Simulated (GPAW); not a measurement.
A run of GPAW 26.7.0 is set up as follows.

The input run.py:

```python
from ase import Atoms
from ase.filters import FrechetCellFilter
from ase.io import write
from ase.optimize import BFGS
from ase.units import GPa
from gpaw import GPAW, PW, setup_paths

setup_paths.insert(0, '.')

atoms = Atoms(['Pd', 'Al', 'Al', 'Al'],
              cell=[[3.94691, 0.0, 0.0],
                    [0.0, 3.94691, 0.0],
                    [0.0, 0.0, 3.94691]],
              scaled_positions=[[0.0, 0.0, 0.0],
                                [0.5, 0.5, 0.0],
                                [0.5, 0.0, 0.5],
                                [0.0, 0.5, 0.5]],
              pbc=True)

calc = GPAW(mode=PW(600),
            xc='PBEsol',
            kpts={'size': (7, 7, 7), 'gamma': True},
            occupations={'name': 'fermi-dirac', 'width': 0.05},
            nbands=26,
            convergence={'density': 1e-05, 'forces': 0.0001},
            maxiter=150,
            txt='gpaw.txt')
atoms.calc = calc
opt = BFGS(FrechetCellFilter(atoms, scalar_pressure=5 * GPa), trajectory='relax.traj', logfile='-')
done = opt.run(fmax=0.02, steps=60)
calc.write('gs.gpw')
write('result.traj', atoms)
print('Converged:', done)
print('Cell:', atoms.cell.cellpar().round(4))
print('Volume:', round(atoms.get_volume(), 4))
print(atoms.get_scaled_positions().round(5))
```

Potentials or basis: PAW data sets generated in the run's folder for this functional, pw.

Command:

```sh
$ gpaw-setup -f PBEsol Al Pd
$ OMP_NUM_THREADS=1 python run.py
```

Task: Estimate the relaxed cell.

Result: a = 3.879 Å, b = 3.879 Å, c = 3.879 Å, α = 90.00°, β = 90.00°, γ = 90.00°.

Task: Estimate the band gap on the k mesh.

Result: None (metal or under the smearing width).

The path:
```csv
step,energy change (eV),largest force (eV/Å),pressure (GPa),volume (Å³)
1,0.0000,0.0000,-1.50,61.49
2,-0.0029,0.0000,-0.75,61.08
3,0.0366,0.0000,5.41,58.18
4,0.0308,0.0000,4.98,58.37
```

Caveat: the real-space grid changes only in steps as the cell moves.

Cost: the PBEsol cell relaxation behind this (4 atoms in its input) took 74 s on one thread of Arm Neoverse V2. The host was shared with other jobs.
